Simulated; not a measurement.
# AlCuCl4: gradients and densities at the nuclei, part 4 of 4

Wanted: quadrupolar parameters for every site of AlCuCl4, with a sense of how robust they are. The cell is a computed entry of the Materials Project. Planned: a single point, then a relaxation, then r2SCAN, then a check of grid.

DFT, PBE, plane-wave PAW, default files, scalar-relativistic, as far as a step names no other.

## Step 5: A check on settings: kpoints.mp_grid.grid = [5, 5, 2]

Contents of input.yaml:

```yaml
crystal:
  lattice:
    - [5.43511276, 0.0, 0.0]
    - [0.0, 5.43511276, 0.0]
    - [0.0, 0.0, 9.97693899]
  atoms:
    - { symbol: Al, position: [0.0, 0.5, 0.25] }
    - { symbol: Al, position: [0.5, 0.0, 0.75] }
    - { symbol: Cu, position: [0.0, 0.0, 0.0] }
    - { symbol: Cu, position: [0.0, 0.0, 0.5] }
    - { symbol: Cl, position: [0.27170175, 0.23288343, 0.87248764] }
    - { symbol: Cl, position: [0.72829825, 0.76711657, 0.87248764] }
    - { symbol: Cl, position: [0.23288343, 0.27170175, 0.37248764] }
    - { symbol: Cl, position: [0.27170175, 0.76711657, 0.62751236] }
    - { symbol: Cl, position: [0.72829825, 0.23288343, 0.62751236] }
    - { symbol: Cl, position: [0.23288343, 0.72829825, 0.12751236] }
    - { symbol: Cl, position: [0.76711657, 0.27170175, 0.12751236] }
    - { symbol: Cl, position: [0.76711657, 0.72829825, 0.37248764] }
kpoints:
  mp_grid: { grid: [5, 5, 2] }
scf:
  occupations: { method: fermi_dirac, width: 0.02 }
hamiltonian:
  xc: pbe
  pseudopotentials: { kind: paw }
output:
  forces: true
  stress: true
  populations: true
  efg:
    quadrupole_moments_barn: { Al: 0.1466, Cu: -0.22, Cl: -0.08112 }
    contact_densities: true
```

Command:

```console
dft run input.yaml --threads 1 --pin off --max-ram 2560MiB --backend cpu --events-out ev --progress --plain --runs-dir out
```

Output:

```text
Warning: RAYON_NUM_THREADS=1 ignored (pool sized by the plan → 1); use --threads N
Engine: dft, x86_64-unknown-linux-gnu
Pseudopotentials: kind: paw
Pseudopotential: Al, paw, valence charge 3, recommended cutoff 420 eV (normal), Al.paw
Pseudopotential: Cu, paw, valence charge 19, recommended cutoff 420 eV (normal), Cu.paw
Pseudopotential: Cl, paw, valence charge 7, recommended cutoff 420 eV (normal), Cl.paw
Functional definition: PBE
  parameter kappa = 0.804
  parameter beta = 0.06672455060314922
  exchange = pbe_x(kappa = kappa, mu = beta*pi^2/3)
  correlation = pbe_c(beta = beta)
Crystal: 12 atoms, lattice volume = 294.723 Å³
Basis set: ecut = 420 eV, 5701 PW (Γ), exchange–correlation on 80×80×144 points (8 copies of the dense FFT grid, shifted against one another)
Bands: 62, of which v1, the nominal top of the filled ones, is band 50 counted from 1 (49 counted from 0)
Symmetry: 8 space group operations
Space group: P-42c (ITA 112), of the structure as read, at distance tolerance 6.7e-5 Å
k-points: 12 of 50
Non-local potential: Al, projectors of the file, l = 0: 2, l = 1: 2, l = 2: 1
Non-local potential: Cu, projectors of the file, l = 0: 3, l = 1: 2, l = 2: 3, l = 3: 1
Non-local potential: Cl, projectors of the file, l = 0: 2, l = 1: 2, l = 2: 2
PAW form: soft (Blöchl's): semilocal exchange-correlation on the pseudo side does not see the compensation charge
PAW one-centre angular grid: Al, 110 points (default); XC on 64 Gauss nodes
PAW one-centre angular grid: Cu, 590 points (default); XC on 64 Gauss nodes
PAW one-centre angular grid: Cl, 110 points (default); XC on 64 Gauss nodes
Initial density: superposition of atomic densities (neutral atoms: chi_scale 0, normalization atom), corrected by the library's trained network
Initial wavefunctions: pseudopotential atomic-orbital guess
Functional: x = pbe(κ = 0.804, μ = 0.2195149727645171), c = pbe(β = 0.06672455060314922)
SCF iter   1: F=—  HF=-22975.326729 eV  |F-HF|=—  |Δ(HF+E_count)|=         —  Δρ=6.48e-4  dr2=8.15e-4  ethr=1.77e-3  ⟨swp⟩=7.6  Hψ=3316  notcnv=0  defer=10
preconditioner: auto → Resta (q_TF=auto, 2.279 Å⁻¹)  ε∞=4.4  [insulator: Δε(μ)=2.642 eV  Ē_g=10.791 eV  σ=0.020 eV  W_gap=1.00  n_scr=54 (ndim 8)  ℏωp=19.8 eV  f_vac=0.099  D(μ)=0.00/eV (n_scr^D=0)  ε∞_Penn≈4.4]
SCF iter   2: F=—  HF=-22975.327810 eV  |F-HF|=—  |Δ(HF+E_count)|=   1.08e-3  Δρ=6.15e-4  dr2=1.20e-3  ethr=8.15e-7  ⟨swp⟩=3.8  Hψ=2022  notcnv=0  defer=53
SCF iter   3: F=—  HF=-22975.327664 eV  |F-HF|=—  |Δ(HF+E_count)|=   1.46e-4  Δρ=4.28e-4  dr2=3.95e-4  ethr=8.15e-7  ⟨swp⟩=2.0  Hψ=1252  notcnv=0  defer=53
SCF iter   4: F=—  HF=-22975.327683 eV  |F-HF|=—  |Δ(HF+E_count)|=   1.96e-5  Δρ=1.51e-4  dr2=5.58e-5  ethr=3.95e-7  ⟨swp⟩=2.1  Hψ=1253  notcnv=0  defer=53
SCF iter   5: F=—  HF=-22975.327671 eV  |F-HF|=—  |Δ(HF+E_count)|=   1.22e-5  Δρ=8.98e-5  dr2=2.46e-5  ethr=5.58e-8  ⟨swp⟩=2.8  Hψ=1201  notcnv=0  defer=53
SCF iter   6: F=—  HF=-22975.327673 eV  |F-HF|=—  |Δ(HF+E_count)|=   2.17e-6  Δρ=1.37e-5  dr2=1.01e-6  ethr=2.46e-8  ⟨swp⟩=2.0  Hψ=1082  notcnv=0  defer=53
SCF iter   7: F=—  HF=-22975.327674 eV  |F-HF|=—  |Δ(HF+E_count)|=   9.00e-7  Δρ=9.89e-6  dr2=3.59e-7  ethr=1.01e-9  ⟨swp⟩=2.0  Hψ=1081  notcnv=0  defer=53
SCF iter   8: F=—  HF=-22975.327674 eV  |F-HF|=—  |Δ(HF+E_count)|=   2.67e-8  Δρ=6.33e-6  dr2=1.26e-7  ethr=3.59e-10  ⟨swp⟩=2.2  Hψ=988  notcnv=0  defer=53
SCF iter   9: F=-22975.327674 eV  HF=-22975.327674 eV  |F-HF|=1.02e-8  |Δ(HF+E_count)|=   2.42e-8  Δρ=1.84e-6  dr2=1.25e-8  ethr=1.00e-10  ⟨swp⟩=12.2  Hψ=3168  notcnv=0
SCF 1 converged in 9 iterations: F = -22975.327674 eV  dr2 = 1.25e-8
SCF converged after 9 iterations
Free energy (F): -22975.327674 eV
Harris-Foulkes:  -22975.327674 eV  (|F-HF|=1.02e-8)
Internal energy: -22975.327674 eV  (E = F + TS)
E sigma→0 (E₀):  -22975.327674 eV
Fermi energy:    4.865663 eV
--- Per-component energies (eV) ---
  E_band       = -1356.700845
  E_kinetic    = 1941.118395
  E_local      = -16115.078594  (includes V_loc(G=0)·N_el)
  E_nonlocal   = 1063.328497
  E_hartree    = 6977.734637
  E_xc         = -1110.854537
  E_vxc        = -1258.801486  (∫ρ·V_xc dr)
  E_paw        = -9565.775671  (= ΣΔE_a)
  E_vpaw       = -942.747472  (= ΣTr[D̂ρ^β])
  E_aug_tail   = 0.001272  (compensation charges beyond the density's cutoff)
  E_ewald      = -6165.801672
  E_smearing   = -0.000000  (= −TS)
  E_closure    = 0.000000  (closes the sum)
  Σ components = -22975.327674   (vs F -22975.327674, Δ=0.00e0)
--- Forces (eV/Å), atoms counted from 1 ---
  atom   1  Al     0.00000000     0.00000000     0.00000000
  atom   2  Al    -0.00000000     0.00000000     0.00000000
  atom   3  Cu    -0.00000000    -0.00000000     0.00000000
  atom   4  Cu    -0.00000000     0.00000000     0.00000000
  atom   5  Cl    -0.07174535     0.13611512     0.06841433
  atom   6  Cl     0.07174535    -0.13611512     0.06841433
  atom   7  Cl     0.13611512    -0.07174535     0.06841433
  atom   8  Cl    -0.07174535    -0.13611512    -0.06841433
  atom   9  Cl     0.07174535     0.13611512    -0.06841433
  atom  10  Cl     0.13611512     0.07174535    -0.06841433
  atom  11  Cl    -0.13611512    -0.07174535    -0.06841433
  atom  12  Cl    -0.13611512     0.07174535     0.06841433
  max |Σ_I F_I| component: 5.55e-17 eV/Å
--- Stress (GPa, compression-positive) ---
        1.733309       0.000000       0.000000
        0.000000       1.733309       0.000000
        0.000000       0.000000       1.704826
  P = ⅓ Tr σ = 1.7238 GPa (17.238 kbar)
--- PAW observables at the nuclei: V_zz in 10²¹ V/m², potentials from the cell's mean, atoms counted from 1 ---
  atom   1  Al V_zz =    -0.114197   η = 0.5345   by run symmetry: allowed   C_q = -0.4048 MHz
            electrostatic potential = -1223.207843 V   contact ρ = 10081.679955 e/Å³
  atom   2  Al V_zz =    -0.114197   η = 0.5345   by run symmetry: allowed   C_q = -0.4048 MHz
            electrostatic potential = -1223.207843 V   contact ρ = 10081.679955 e/Å³
  atom   3  Cu V_zz =    -0.399678   η = 0.0000   by run symmetry: allowed   C_q = +2.1261 MHz
            electrostatic potential = -3751.364471 V   contact ρ = 147535.558397 e/Å³
  atom   4  Cu V_zz =    -0.399678   η = 0.0000   by run symmetry: allowed   C_q = +2.1261 MHz
            electrostatic potential = -3751.364471 V   contact ρ = 147535.558397 e/Å³
  atom   5  Cl V_zz =   +12.004102   η = 0.8308   by run symmetry: allowed   C_q = -23.5457 MHz
            electrostatic potential = -1772.391045 V   contact ρ = 24094.734473 e/Å³
  atom   6  Cl V_zz =   +12.004102   η = 0.8308   by run symmetry: allowed   C_q = -23.5457 MHz
            electrostatic potential = -1772.391045 V   contact ρ = 24094.734473 e/Å³
  atom   7  Cl V_zz =   +12.004102   η = 0.8308   by run symmetry: allowed   C_q = -23.5457 MHz
            electrostatic potential = -1772.391045 V   contact ρ = 24094.734473 e/Å³
  atom   8  Cl V_zz =   +12.004102   η = 0.8308   by run symmetry: allowed   C_q = -23.5457 MHz
            electrostatic potential = -1772.391045 V   contact ρ = 24094.734473 e/Å³
  atom   9  Cl V_zz =   +12.004102   η = 0.8308   by run symmetry: allowed   C_q = -23.5457 MHz
            electrostatic potential = -1772.391045 V   contact ρ = 24094.734473 e/Å³
  atom  10  Cl V_zz =   +12.004102   η = 0.8308   by run symmetry: allowed   C_q = -23.5457 MHz
            electrostatic potential = -1772.391045 V   contact ρ = 24094.734473 e/Å³
  atom  11  Cl V_zz =   +12.004102   η = 0.8308   by run symmetry: allowed   C_q = -23.5457 MHz
            electrostatic potential = -1772.391045 V   contact ρ = 24094.734473 e/Å³
  atom  12  Cl V_zz =   +12.004102   η = 0.8308   by run symmetry: allowed   C_q = -23.5457 MHz
            electrostatic potential = -1772.391045 V   contact ρ = 24094.734473 e/Å³
--- Band table (eV; the first three rows and the last of 12) ---
  k-point 0: bands = ["-106.8440", "-106.8440", "-64.2825", "-64.2825", "-64.2825", "-64.2825", "-64.2510", "-64.2510", "-12.6958", "-12.4295", "-12.1207", "-11.8884", "-11.8884", "-11.8797", "-11.8797", "-11.8134", "-3.2174", "-3.1024", "-1.4705", "-1.4579", "-1.4579", "-1.4418", "-1.4096", "-1.0278", "-1.0278", "-0.8827", "-0.5408", "-0.4772", "-0.2870", "-0.1186", "-0.1151", "-0.1151", "-0.0320", "0.3042", "0.3042", "0.6226", "0.6226", "0.7737", "0.7737", "0.8267", "2.8255", "2.9543", "2.9752", "2.9914", "3.2734", "3.2949", "3.2949", "3.3783", "3.3783", "3.3990", "6.1761", "7.7609", "7.7609", "7.8363", "8.0757", "8.2731", "8.5110", "9.1340", "9.3769", "9.3769", "9.5354", "10.2152"]
  k-point 1: bands = ["-106.8440", "-106.8440", "-64.2825", "-64.2825", "-64.2825", "-64.2825", "-64.2510", "-64.2510", "-12.5949", "-12.5949", "-11.9349", "-11.9349", "-11.8853", "-11.8853", "-11.8829", "-11.8829", "-3.1608", "-3.1608", "-1.5474", "-1.5474", "-1.4367", "-1.4367", "-1.0656", "-1.0656", "-1.0607", "-1.0607", "-0.4265", "-0.4265", "-0.3532", "-0.3532", "-0.1012", "-0.1012", "0.3025", "0.3025", "0.4580", "0.4580", "0.6722", "0.6722", "0.7198", "0.7198", "2.8905", "2.8905", "2.9912", "2.9912", "3.3144", "3.3144", "3.3249", "3.3249", "3.3454", "3.3454", "6.9938", "6.9938", "8.2132", "8.2132", "8.2651", "8.2651", "8.5508", "8.5508", "8.6529", "8.6529", "9.9439", "9.9439"]
  k-point 2: bands = ["-106.8440", "-106.8440", "-64.2825", "-64.2825", "-64.2825", "-64.2825", "-64.2510", "-64.2510", "-12.6460", "-12.4142", "-12.0981", "-11.9346", "-11.9111", "-11.9008", "-11.8799", "-11.8191", "-3.1780", "-3.0705", "-1.8058", "-1.5873", "-1.4036", "-1.3334", "-1.1602", "-1.1421", "-1.0884", "-0.7925", "-0.5238", "-0.3846", "-0.3185", "-0.2335", "-0.1599", "-0.1390", "0.0811", "0.1979", "0.3364", "0.6063", "0.6592", "0.6767", "0.7920", "0.8083", "2.8447", "2.9466", "3.0054", "3.0055", "3.2378", "3.2966", "3.3048", "3.3592", "3.3592", "3.4068", "6.6069", "7.8854", "7.9241", "8.1409", "8.1768", "8.5335", "8.7008", "9.3433", "9.4208", "9.5200", "9.6793", "10.1411"]
  k-point 11: bands = ["-106.8440", "-106.8440", "-64.2825", "-64.2825", "-64.2825", "-64.2825", "-64.2510", "-64.2510", "-12.3825", "-12.3825", "-12.0258", "-12.0258", "-11.9759", "-11.9759", "-11.9232", "-11.9232", "-3.1405", "-3.1405", "-2.1479", "-2.1479", "-1.5002", "-1.5002", "-1.3158", "-1.3158", "-0.7533", "-0.7533", "-0.3029", "-0.3029", "-0.2699", "-0.2699", "-0.0624", "-0.0624", "0.3495", "0.3495", "0.5483", "0.5483", "0.6185", "0.6185", "0.8417", "0.8417", "2.9443", "2.9443", "3.0457", "3.0457", "3.2813", "3.2813", "3.3585", "3.3585", "3.4452", "3.4452", "7.7155", "7.7155", "8.1694", "8.1694", "9.1276", "9.1276", "9.4419", "9.4419", "9.9008", "9.9008", "10.2134", "10.2134"]
--- Löwdin populations: 12 sites ---
  site symbol       q [e]
     0     Al      2.1112
     1     Al      2.1112
     2     Cu     18.3682
     3     Cu     18.3682
     4     Cl      7.2936
     5     Cl      7.2936
     6     Cl      7.2936
     7     Cl      7.2936
     8     Cl      7.2936
     9     Cl      7.2936
    10     Cl      7.2936
    11     Cl      7.2936
  spilling = 0.006926 (of n_electrons = 100.000000)
```

Wall time 15 s (1 thread of an x86-64 CPU, shared host); peak memory 0.68 GiB.

At the end: gap on the mesh 2.65 eV, largest force 0.168 eV/Å, pressure 1.7 GPa.

Against step 2 (V_zz in 10²¹ V/m²):

```tsv
site	atoms	V_zz, PBE	V_zz, new settings	η, PBE	η, new settings
Al	1, 2	-0.11	-0.11	0.53	0.53
Cu	3, 4	-0.40	-0.40	0.00	0.00
Cl	5, 6, 7, …	12.00	12.00	0.83	0.83
```

The sizes of the gradients above 0.15 moved by less than 0.1 % at any site. The free energy stayed within 0.1 meV/atom.

## Step 6: Spectra that follow from step 3

³⁵Cl (I = 3/2, Q = -81.12 mb) at 23.5 T, Larmor frequency 98.1 MHz. Second-order quadrupolar shifts of the central transition; chemical shifts are not computed, so all sites share one zero.

```tsv
site	count	C_Q (MHz)	η	ν_Q (MHz)	δ_QIS (ppm)
Cl	8	-23.8	0.84	11.9	-1814.9
```

³⁵Cl central transition, static powder:

kHz, intensity and a bar:
```
   -947.7          0 
   -862.2         23 #######
   -776.6         33 ##########
   -691.1         35 ##########
   -605.6         38 ###########
   -520.0         41 ############
   -434.5         45 #############
   -349.0         50 ###############
   -263.5         57 #################
   -177.9         69 #####################
    -92.4         98 #############################
     -6.9         95 ############################
     78.7        100 ##############################
    164.2         47 ##############
    249.7         34 ##########
    335.3         30 #########
    420.8         20 ######
    506.3          0
```

## Step 7: Results

What follows sums up all 4 parts.

| quantity | value |
| --- | --- |
| state (step 3) | gap on the mesh 2.58 eV, largest force 0.003 eV/Å, pressure 1.1 GPa |
| V_zz by site, step 3 (10²¹ V/m²) | Al 0.15, Cu -0.37, Cl 12.14 |
| largest C_Q in size, step 3 | 23.8 MHz, ³⁵Cl at Cl |
| step 3 (ions relaxed at fixed cell) against step 2 | 7 % in the median, 26 % at the site that moves most (small gradients counted from 0.15; Al, -0.11 to 0.15), with a change of sign at Al |
| step 4 (functional r2SCAN) against step 3 | 5 % in the median, 33 % at the site that moves most (small gradients counted from 0.15; Cu, -0.37 to -0.25) |
| step 5 (kpoints.mp_grid.grid = [5, 5, 2]) against step 2, before relaxation | less than 0.1 % at any site |

What this shows: The largest gradient sits at Cl (1 Al at 2.16 Å, 1 Cu at 2.33 Å, angle 110°). Relaxing moved atoms by up to 0.02 Å and single gradients by up to 26 % in size at the worst site (7 % in the median) (gradients over 0.15 counted), so small moves matter. Going from PBE relaxed to r2SCAN moves the gradients by up to 33 % at the worst site (5 % in the median). At 23.5 T the ³⁵Cl line of the largest coupling listed spans about 1300 kHz, too broad for magic-angle spinning to narrow; it calls for wide-line methods. Semilocal functionals underestimate gradients at Cu(I), in Cu₂O by a fifth to nearly a half.
